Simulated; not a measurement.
# C on GaAs (111), part 2 of 4

This session takes GaAs and sets out to find where and how strongly C adsorbs.

DFT PBEsol, scalar-relativistic, plane waves, PAW. Earlier steps stand in the parts before.

## Step 3: Changing settings: ecutwfc 36.7 Ry, chi_scale 0.0

The input, input.yaml:

```yaml
crystal:
  lattice:
    - [4.0010046535, 0.0, 0.0]
    - [-2.0005023268, 3.4649716706, 0.0]
    - [0.0, 0.0, 26.3503148947]
  atoms:
    - { symbol: As, position: [0.0, 0.0, 0.3225767903] }
    - { symbol: Ga, position: [0.3333333333, 0.6666666667, 0.3535707901] }
    - { symbol: As, position: [0.3333333333, 0.6666666667, 0.4465527895] }
    - { symbol: Ga, position: [0.6666666667, 0.3333333333, 0.4773296852] }
    - { symbol: As, position: [0.6666666667, 0.3333333333, 0.5709986027] }
    - { symbol: Ga, position: [0.0, 0.0, 0.6022214773] }
    - { symbol: C, position: [0.0, 0.0, 0.6766084447], spin: 2.0 }
basis:
  ecutwfc: "36.7 Ry"
kpoints:
  mp_grid: { grid: [9, 9, 1] }
hamiltonian:
  xc: pbesol
scf:
  occupations: { method: gaussian, width: 0.05 }
  initial_density: { chi_scale: 0.0 }
output:
  forces: true
  eigenvalues: true
magnetization:
  spin_polarized: true
efield:
  axis: 3
  dipole_correction: true
  ramp_width: 0.04
```

On the command line:

```
dft run input.yaml --threads 2 --pin off --max-ram 5120MiB --backend cpu --events-out ev --progress --plain --runs-dir out
```

Output:

```text
Warning: RAYON_NUM_THREADS=2 ignored (pool sized by the plan → 2); use --threads N
Engine: dft, aarch64-unknown-linux-gnu
Pseudopotentials: kind: paw
Pseudopotential: As, paw, valence charge 15, recommended cutoff 420 eV (normal), As.paw
Pseudopotential: Ga, paw, valence charge 13, recommended cutoff 420 eV (normal), Ga.paw
Pseudopotential: C, paw, valence charge 4, recommended cutoff 420 eV (normal), C.paw
Functional definition: PBEsol
  exchange = pbesol_x
  correlation = pbesol_c
Crystal: 7 atoms, lattice volume = 365.304 Å³
Basis set: ecut = 499.3289376138798 eV, 9355 PW (Γ), exchange–correlation on 60×60×400 points (8 copies of the dense FFT grid, shifted against one another)
Bands: 54, of which v1, the nominal top of the filled ones, is band 44 counted from 1 (43 counted from 0)
Symmetry: 6 space group operations
k-points: 12 of 81 (time reversal used)
Non-local potential: As, projectors of the file, l = 0: 2, l = 1: 2, l = 2: 3, l = 3: 1
Non-local potential: Ga, projectors of the file, l = 0: 2, l = 1: 2, l = 2: 3, l = 3: 1
Non-local potential: C, projectors of the file, l = 0: 2, l = 1: 2, l = 2: 1
PAW form: soft (Blöchl's): semilocal exchange-correlation on the pseudo side does not see the compensation charge
PAW frozen core: As, regenerated for the run's functional, and the local potential with it (the file was generated under x = pbe(κ = 0.804, μ = 0.2195149727645171), c = pbe(β = 0.06672455060314922))
PAW frozen core: Ga, regenerated for the run's functional, and the local potential with it (the file was generated under x = pbe(κ = 0.804, μ = 0.2195149727645171), c = pbe(β = 0.06672455060314922))
PAW frozen core: C, regenerated for the run's functional, and the local potential with it (the file was generated under x = pbe(κ = 0.804, μ = 0.2195149727645171), c = pbe(β = 0.06672455060314922))
PAW one-centre angular grid: As, 590 points (default); XC on 64 Gauss nodes
PAW one-centre angular grid: Ga, 590 points (default); XC on 64 Gauss nodes
PAW one-centre angular grid: C, 110 points (default); XC on 64 Gauss nodes
Initial density: superposition of atomic densities (chi_scale 0, normalization cell)
Starting moments: Σ|m| = 2 μB on 1 of 7 sites
Initial wavefunctions: pseudopotential atomic-orbital guess
Functional: x = pbesol(κ = 0.804, μ = 0.12345679012345678), c = pbesol(β = 0.046)
SCF iter   1: F=—  HF=-25909.799273 eV  |F-HF|=—  |Δ(HF+E_count)|=         —  Δρ=1.42e-2 (↑1.42e-2 ↓1.09e-2)  dr2=3.24e0  dr2_m=9.95e-2  M=2.317 μB ∫|m|=2.661 μB  β_m=1.00  ethr=3.10e-3  p=0.001 e·Å  D=6.16e-4 V/Å  ΔV_dip=-0.02 eV  dr2_dipole=4.15e-1  V_vac-E_F(+/−)=6.74/6.76 eV  ⟨swp⟩=6.8  Hψ=5459  notcnv=0  defer=8
efield: sawtooth ramp at fractional position 0.9796 (placed from the atoms, in the widest stretch of the axis that holds none; the zero of the levels goes with the place), width 0.0400; the density the first Hamiltonian is built on has a dipole p = 0.001 e·Å; the dipole correction subtracts the counter field D = 6.16e-4 V/Å, which shifts the + side's vacuum level by -0.02 eV against the − side's; the planar-averaged density in the ramp window peaks in size at 2.2e-6 e/Å³
preconditioner: auto → LDOS  [metal: Δε(μ)=0.018 eV  Ē_g=13.129 eV  σ=0.050 eV  W_gap=0.20  n_scr=72 (ndim 8)  ℏωp=14.8 eV  f_vac=0.543  D(μ)=7.67/eV (n_scr^D=46)]
spin=Collinear: LDOS preconditioning applied to the charge; magnetization (m = ρ↑ − ρ↓) channel mixes plain (no charge-response kernel on spin).
SCF iter   2: F=—  HF=-25909.577027 eV  |F-HF|=—  |Δ(HF+E_count)|=   2.22e-1  Δρ=1.07e-2 (↑1.07e-2 ↓7.43e-3)  dr2=2.25e0  dr2_m=4.31e-2  M=2.200 μB ∫|m|=2.942 μB  β_m=1.00  ethr=3.10e-3  p=-0.004 e·Å  D=-1.92e-3 V/Å  ΔV_dip=0.05 eV  dr2_dipole=5.62e-1  V_vac-E_F(+/−)=6.65/6.60 eV  ⟨swp⟩=2.0  Hψ=1661  notcnv=0  defer=89  κ⁻¹=1.0e0(r=1)
SCF iter   3: F=—  HF=-25909.391953 eV  |F-HF|=—  |Δ(HF+E_count)|=   1.85e-1  Δρ=6.33e-3 (↑6.33e-3 ↓3.37e-3)  dr2=9.36e-1  dr2_m=2.01e-2  M=2.190 μB ∫|m|=3.044 μB  β_m=1.00  ethr=2.56e-3  p=-0.013 e·Å  D=-6.53e-3 V/Å  ΔV_dip=0.17 eV  dr2_dipole=3.67e-1  V_vac-E_F(+/−)=6.45/6.28 eV  ⟨swp⟩=2.0  Hψ=1366  notcnv=0  defer=89  κ⁻¹=1.5e-1(r=2)
SCF iter   4: F=—  HF=-25909.347773 eV  |F-HF|=—  |Δ(HF+E_count)|=   4.42e-2  Δρ=1.85e-3 (↑1.85e-3 ↓1.40e-3)  dr2=3.20e-2  dr2_m=1.92e-3  M=2.133 μB ∫|m|=2.891 μB  β_m=0.30  ethr=1.06e-3  p=-0.030 e·Å  D=-1.49e-2 V/Å  ΔV_dip=0.39 eV  dr2_dipole=3.79e-3  V_vac-E_F(+/−)=6.23/5.84 eV  ⟨swp⟩=2.3  Hψ=1670  notcnv=0  defer=91  κ⁻¹=1.3e-3(r=3)
SCF iter   5: F=—  HF=-25909.352845 eV  |F-HF|=—  |Δ(HF+E_count)|=   5.07e-3  Δρ=1.13e-3 (↑1.13e-3 ↓8.49e-4)  dr2=1.65e-2  dr2_m=8.67e-4  M=2.142 μB ∫|m|=2.919 μB  β_m=1.00  ethr=3.64e-5  p=-0.031 e·Å  D=-1.51e-2 V/Å  ΔV_dip=0.40 eV  dr2_dipole=6.16e-4  V_vac-E_F(+/−)=6.24/5.84 eV  ⟨swp⟩=2.5  Hψ=1936  notcnv=0  defer=90  κ⁻¹=6.7e-4(r=4)
SCF iter   6: F=—  HF=-25909.357402 eV  |F-HF|=—  |Δ(HF+E_count)|=   4.56e-3  Δρ=5.36e-4 (↑5.36e-4 ↓3.73e-4)  dr2=2.36e-2  dr2_m=2.35e-4  M=2.137 μB ∫|m|=2.875 μB  β_m=0.30  ethr=1.88e-5  p=-0.036 e·Å  D=-1.79e-2 V/Å  ΔV_dip=0.47 eV  dr2_dipole=1.08e-2  V_vac-E_F(+/−)=6.17/5.69 eV  ⟨swp⟩=2.0  Hψ=1562  notcnv=0  defer=90  κ⁻¹=1.8e-4(r=5)
SCF iter   7: F=—  HF=-25909.357670 eV  |F-HF|=—  |Δ(HF+E_count)|=   2.68e-4  Δρ=4.52e-4 (↑4.52e-4 ↓3.20e-4)  dr2=1.32e-2  dr2_m=9.80e-5  M=2.148 μB ∫|m|=2.877 μB  β_m=1.00  ethr=1.88e-5  p=-0.036 e·Å  D=-1.78e-2 V/Å  ΔV_dip=0.47 eV  dr2_dipole=4.98e-3  V_vac-E_F(+/−)=6.16/5.70 eV  ⟨swp⟩=1.0  Hψ=1203  notcnv=0  defer=90  κ⁻¹=7.0e-5(r=6)
SCF iter   8: F=—  HF=-25909.357399 eV  |F-HF|=—  |Δ(HF+E_count)|=   2.71e-4  Δρ=4.92e-4 (↑4.92e-4 ↓1.53e-4)  dr2=6.22e-3  dr2_m=1.54e-4  M=2.165 μB ∫|m|=2.899 μB  β_m=1.00  ethr=1.50e-5  p=-0.037 e·Å  D=-1.84e-2 V/Å  ΔV_dip=0.49 eV  dr2_dipole=1.69e-3  V_vac-E_F(+/−)=6.13/5.64 eV  ⟨swp⟩=1.3  Hψ=1211  notcnv=0  defer=90  κ⁻¹=1.9e-5(r=7)
SCF iter   9: F=—  HF=-25909.357285 eV  |F-HF|=—  |Δ(HF+E_count)|=   1.13e-4  Δρ=3.42e-4 (↑3.42e-4 ↓1.71e-4)  dr2=5.26e-3  dr2_m=5.26e-5  M=2.166 μB ∫|m|=2.901 μB  β_m=1.00  ethr=7.07e-6  p=-0.038 e·Å  D=-1.88e-2 V/Å  ΔV_dip=0.50 eV  dr2_dipole=2.16e-3  V_vac-E_F(+/−)=6.11/5.62 eV  ⟨swp⟩=1.3  Hψ=1211  notcnv=0  defer=90  κ⁻¹=1.1e-5(r=8)
SCF iter  10: F=—  HF=-25909.357384 eV  |F-HF|=—  |Δ(HF+E_count)|=   9.84e-5  Δρ=4.20e-4 (↑4.20e-4 ↓1.25e-4)  dr2=7.34e-3  dr2_m=1.38e-4  M=2.158 μB ∫|m|=2.868 μB  β_m=0.30  ethr=5.97e-6  p=-0.039 e·Å  D=-1.92e-2 V/Å  ΔV_dip=0.51 eV  dr2_dipole=4.23e-3  V_vac-E_F(+/−)=6.11/5.61 eV  ⟨swp⟩=1.5  Hψ=1244  notcnv=0  defer=90  κ⁻¹=9.7e-7(r=8)
SCF iter  11: F=—  HF=-25909.357283 eV  |F-HF|=—  |Δ(HF+E_count)|=   1.00e-4  Δρ=7.43e-5 (↑7.43e-5 ↓5.75e-5)  dr2=1.86e-4  dr2_m=3.86e-6  M=2.162 μB ∫|m|=2.883 μB  β_m=0.30  ethr=5.97e-6  p=-0.038 e·Å  D=-1.90e-2 V/Å  ΔV_dip=0.50 eV  dr2_dipole=9.56e-5  V_vac-E_F(+/−)=6.11/5.61 eV  ⟨swp⟩=1.0  Hψ=1217  notcnv=0  defer=90  κ⁻¹=2.3e-6(r=8)
SCF iter  12: F=—  HF=-25909.357276 eV  |F-HF|=—  |Δ(HF+E_count)|=   7.82e-6  Δρ=3.93e-5 (↑3.93e-5 ↓3.47e-5)  dr2=2.19e-5  dr2_m=1.53e-6  M=2.162 μB ∫|m|=2.886 μB  β_m=1.00  ethr=2.12e-7  p=-0.038 e·Å  D=-1.86e-2 V/Å  ΔV_dip=0.49 eV  dr2_dipole=4.13e-7  V_vac-E_F(+/−)=6.11/5.62 eV  ⟨swp⟩=2.0  Hψ=1246  notcnv=0  defer=90  κ⁻¹=7.0e-6(r=8)
SCF iter  13: F=—  HF=-25909.357305 eV  |F-HF|=—  |Δ(HF+E_count)|=   2.96e-5  Δρ=1.72e-5 (↑1.72e-5 ↓1.66e-5)  dr2=1.63e-5  dr2_m=2.72e-7  M=2.161 μB ∫|m|=2.885 μB  β_m=1.20  ethr=2.49e-8  p=-0.037 e·Å  D=-1.85e-2 V/Å  ΔV_dip=0.49 eV  dr2_dipole=9.41e-6  V_vac-E_F(+/−)=6.11/5.62 eV  ⟨swp⟩=2.0  Hψ=1549  notcnv=0  defer=93
Mixer restart at iter 13: flushing history
spin-set hold released at iteration 13 (settled: charge residual and site-moment steps within their bounds): the magnetisation degrees of freedom join the quasi-Newton model from the next iteration; the mixer history was flushed
SCF iter  14: F=—  HF=-25909.357310 eV  |F-HF|=—  |Δ(HF+E_count)|=   4.56e-6  Δρ=1.32e-5 (↑1.26e-5 ↓1.32e-5)  dr2=2.04e-5  dr2_m=5.67e-9  M=2.161 μB ∫|m|=2.885 μB  β_m=0.57  ethr=1.85e-8  p=-0.037 e·Å  D=-1.85e-2 V/Å  ΔV_dip=0.49 eV  dr2_dipole=1.22e-5  V_vac-E_F(+/−)=6.11/5.62 eV  ⟨swp⟩=1.5  Hψ=1215  notcnv=0  defer=93
density mixer auto → msr1: a metal under ldos (density of states about μ 0.72 of a free-electron gas's, 72 screened modes)
SCF iter  15: F=—  HF=-25909.357312 eV  |F-HF|=—  |Δ(HF+E_count)|=   2.36e-6  Δρ=9.11e-6 (↑5.20e-6 ↓9.11e-6)  dr2=5.12e-6  dr2_m=3.35e-8  M=2.161 μB ∫|m|=2.886 μB  β_m=0.78  ethr=1.85e-8  p=-0.037 e·Å  D=-1.85e-2 V/Å  ΔV_dip=0.49 eV  dr2_dipole=3.10e-6  V_vac-E_F(+/−)=6.11/5.63 eV  ⟨swp⟩=1.0  Hψ=1203  notcnv=0  defer=93
SCF iter  16: F=—  HF=-25909.357314 eV  |F-HF|=—  |Δ(HF+E_count)|=   1.34e-6  Δρ=7.62e-6 (↑7.62e-6 ↓4.48e-6)  dr2=1.34e-6  dr2_m=1.01e-7  M=2.161 μB ∫|m|=2.887 μB  β_m=0.82  ethr=5.82e-9  p=-0.037 e·Å  D=-1.84e-2 V/Å  ΔV_dip=0.49 eV  dr2_dipole=5.86e-7  V_vac-E_F(+/−)=6.11/5.63 eV  ⟨swp⟩=1.5  Hψ=1232  notcnv=0  defer=93
SCF iter  17: F=—  HF=-25909.357314 eV  |F-HF|=—  |Δ(HF+E_count)|=   1.68e-7  Δρ=9.33e-6 (↑9.33e-6 ↓1.66e-6)  dr2=3.73e-6  dr2_m=9.05e-8  M=2.161 μB ∫|m|=2.887 μB  β_m=0.91  ethr=1.52e-9  p=-0.037 e·Å  D=-1.84e-2 V/Å  ΔV_dip=0.49 eV  dr2_dipole=2.02e-6  V_vac-E_F(+/−)=6.11/5.63 eV  ⟨swp⟩=1.8  Hψ=1572  notcnv=0  defer=93  recentre
SCF iter  18: F=—  HF=-25909.357314 eV  |F-HF|=—  |Δ(HF+E_count)|=   4.94e-8  Δρ=9.24e-6 (↑9.24e-6 ↓1.24e-6)  dr2=4.70e-6  dr2_m=6.89e-8  M=2.161 μB ∫|m|=2.888 μB  β_m=0.95  ethr=1.52e-9  p=-0.037 e·Å  D=-1.84e-2 V/Å  ΔV_dip=0.49 eV  dr2_dipole=2.63e-6  V_vac-E_F(+/−)=6.11/5.63 eV  ⟨swp⟩=1.0  Hψ=1203  notcnv=0  defer=93
SCF iter  19: F=—  HF=-25909.357314 eV  |F-HF|=—  |Δ(HF+E_count)|=   1.69e-8  Δρ=6.77e-6 (↑6.77e-6 ↓1.69e-6)  dr2=3.20e-6  dr2_m=2.72e-8  M=2.161 μB ∫|m|=2.888 μB  β_m=0.98  ethr=1.52e-9  p=-0.037 e·Å  D=-1.84e-2 V/Å  ΔV_dip=0.49 eV  dr2_dipole=1.79e-6  V_vac-E_F(+/−)=6.11/5.63 eV  ⟨swp⟩=1.2  Hψ=1218  notcnv=0  defer=93
SCF iter  20: F=-25909.357314 eV  HF=-25909.357314 eV  |F-HF|=1.37e-8  |Δ(HF+E_count)|=   1.82e-8  Δρ=1.01e-6 (↑9.11e-7 ↓1.01e-6)  dr2=1.64e-8  dr2_m=3.14e-10  M=2.161 μB ∫|m|=2.887 μB  ethr=1.14e-10  p=-0.037 e·Å  D=-1.84e-2 V/Å  ΔV_dip=0.49 eV  dr2_dipole=6.81e-10  V_vac-E_F(+/−)=6.11/5.63 eV  ⟨swp⟩=12.2  Hψ=5591  notcnv=0
SCF 1 converged in 20 iterations: F = -25909.357314 eV  dr2 = 1.64e-8
SCF converged after 20 iterations
Magnetization: 2.1609 μB (45.0804 up, 42.9196 down)
Absolute magnetization: 2.8873 μB (∫|ρ↑−ρ↓|, with the PAW one-centre terms)
Spin contamination: 0.4264 ħ² per cell (⟨S²⟩ above its minimum at these occupations)
Per-site moments (μB) at R_I (Å): [(-0.10503876877448427, 1.0106682979665698), (-0.005784081762784986, 1.0106682975381336), (-0.034552181269547066, 1.0098841440414508), (0.012079733539388786, 1.0098841440414508), (0.03766879284836074, 1.0115002692510437), (0.03769151769300119, 0.8085495062088608), (1.2805272276370347, 0.8085495062088608)]
Free energy (F): -25909.357314 eV
Harris-Foulkes:  -25909.357314 eV  (|F-HF|=1.37e-8)
Internal energy: -25909.349403 eV  (E = F + TS)
E sigma→0 (E₀):  -25909.353358 eV
Entropy (-TS):   -0.007911 eV (-1.130 meV/atom)
Fermi energy:    -0.494206 eV
Dipole field:    D = -0.018442 V/Å  (p = -0.037231 e·Å, saw-weighted, corrected)
Work function:   Φ+ = 6.1118 eV   Φ− = 5.6258 eV
Levels:          The Fermi level and band energies are counted from a zero that moves with the ramp; work functions are not
--- Per-component energies (eV) ---
  E_band       = -1668.475069
  E_kinetic    = 733.856909
  E_local      = -96405.424666  (includes V_loc(G=0)·N_el)
  E_nonlocal   = -698.732624
  E_hartree    = 47856.065967
  E_xc         = -484.067376
  E_vxc        = -464.283024  (∫ρ·V_xc dr)
  E_paw        = -11320.871100  (= ΣΔE_a)
  E_vpaw       = -544.820888  (= ΣTr[D̂ρ^β])
  E_aug_tail   = -0.000124  (compensation charges beyond the density's cutoff)
  E_efield     = 0.000343  (sawtooth field / dipole correction)
  E_vefield    = -1.226468  (∫n·V_field dr)
  E_ewald      = 34404.313949
  E_core_change = 5.509320  (= ΣΔE_core)
  E_smearing   = -0.007911  (= −TS)
  E_closure    = 0.000000  (closes the sum)
  Σ components = -25909.357314   (vs F -25909.357314, Δ=0.00e0)
--- Forces (eV/Å), atoms counted from 1 ---
  atom   1  As     0.00000000     0.00000000     0.00659359
  atom   2  Ga    -0.00000000     0.00000000    -0.30560944
  atom   3  As     0.00000000    -0.00000000     0.29786755
  atom   4  Ga    -0.00000000     0.00000000     0.00266916
  atom   5  As     0.00000000     0.00000000    -0.00496603
  atom   6  Ga     0.00000000     0.00000000    -0.00502441
  atom   7  C     -0.00000000     0.00000000     0.00847701
  max |Σ_I F_I| component: 7.42e-6 eV/Å
--- Band table (eV; the first three rows and the last of 24) ---
  k-point 0 ↑: bands = ["-35.8313", "-35.8265", "-35.8265", "-35.8182", "-35.8182", "-35.6887", "-35.6829", "-35.6829", "-35.6747", "-35.6747", "-35.0969", "-35.0969", "-35.0627", "-35.0627", "-35.0545", "-15.4404", "-15.2671", "-15.2327", "-15.2327", "-15.1982", "-15.1982", "-15.1728", "-15.1728", "-15.1372", "-15.1372", "-14.8358", "-14.7500", "-14.7500", "-14.6928", "-14.6928", "-13.0251", "-12.3426", "-11.3291", "-10.1643", "-6.0053", "-4.1181", "-2.3047", "-1.5927", "-1.5927", "-1.1020", "-1.1020", "-0.3751", "-0.3587", "-0.3587", "-0.1465", "-0.1465", "0.6741", "1.0623", "1.3303", "3.7963", "3.7963", "3.9604", "4.3009", "4.3009"]
  k-point 1 ↑: bands = ["-35.8312", "-35.8265", "-35.8264", "-35.8182", "-35.8181", "-35.6886", "-35.6829", "-35.6828", "-35.6747", "-35.6746", "-35.0969", "-35.0968", "-35.0628", "-35.0627", "-35.0544", "-15.4377", "-15.2740", "-15.2375", "-15.2303", "-15.2009", "-15.1952", "-15.1741", "-15.1718", "-15.1388", "-15.1365", "-14.8325", "-14.7555", "-14.7478", "-14.6940", "-14.6914", "-12.9002", "-12.2272", "-11.2163", "-10.1429", "-5.9812", "-4.1986", "-2.7279", "-2.4181", "-1.8195", "-1.7428", "-1.2968", "-1.1585", "-0.7858", "-0.4748", "-0.2683", "-0.2178", "1.5754", "1.8653", "2.2443", "3.4217", "4.0337", "4.0747", "4.1466", "4.5611"]
  k-point 2 ↑: bands = ["-35.8310", "-35.8266", "-35.8262", "-35.8183", "-35.8179", "-35.6884", "-35.6830", "-35.6826", "-35.6747", "-35.6744", "-35.0970", "-35.0964", "-35.0629", "-35.0627", "-35.0542", "-15.4306", "-15.2929", "-15.2532", "-15.2252", "-15.2012", "-15.1882", "-15.1777", "-15.1682", "-15.1424", "-15.1341", "-14.8264", "-14.7673", "-14.7430", "-14.6973", "-14.6873", "-12.5434", "-11.9008", "-10.8981", "-10.1034", "-6.0377", "-4.7660", "-3.9412", "-3.4605", "-2.5254", "-2.2867", "-1.7866", "-1.7184", "-1.0738", "-0.8691", "-0.3988", "-0.3449", "1.9239", "2.1352", "2.4533", "3.4761", "4.5259", "4.6895", "4.8577", "5.0599"]
  k-point 11 ↓: bands = ["-35.8204", "-35.8171", "-35.8169", "-35.8074", "-35.8074", "-35.7021", "-35.6921", "-35.6918", "-35.6779", "-35.6778", "-35.1051", "-35.1048", "-35.0930", "-35.0930", "-35.0925", "-15.3139", "-15.2857", "-15.2803", "-15.1824", "-15.1816", "-15.1788", "-15.1447", "-15.1344", "-15.1335", "-15.1307", "-14.8287", "-14.7875", "-14.7434", "-14.6996", "-14.6885", "-10.9302", "-10.8728", "-9.9722", "-8.5034", "-6.9007", "-6.4277", "-5.5717", "-4.2885", "-4.1172", "-3.6542", "-2.7036", "-2.5046", "-0.9434", "-0.0159", "1.0927", "1.1268", "3.0489", "3.1701", "3.5486", "5.2577", "5.4202", "5.4743", "6.0226", "6.4121"]
```

It took 41 s on 2 threads of Arm Neoverse V2, shared host; peak memory 0.93 GiB.

| run | ending | energy change | gap (eV) | abs. moment (μB) | force (eV/Å) | cycles | time |
| --- | --- | --- | --- | --- | --- | --- | --- |
| step 2 | converged | 0 | 0.00 | 2.89 | 0.31 | - | 1.9 min |
| variant | converged | -1.1 meV/atom | 0.00 | 2.89 | 0.31 | 20 | 41 s |

Changing the cutoff and start moves the energy by -1.1 meV/atom. More plane waves (499.329 against 420 eV) lower the energy, so the reference carries at least that much basis error.

(Part 2 of 4 ends here.)
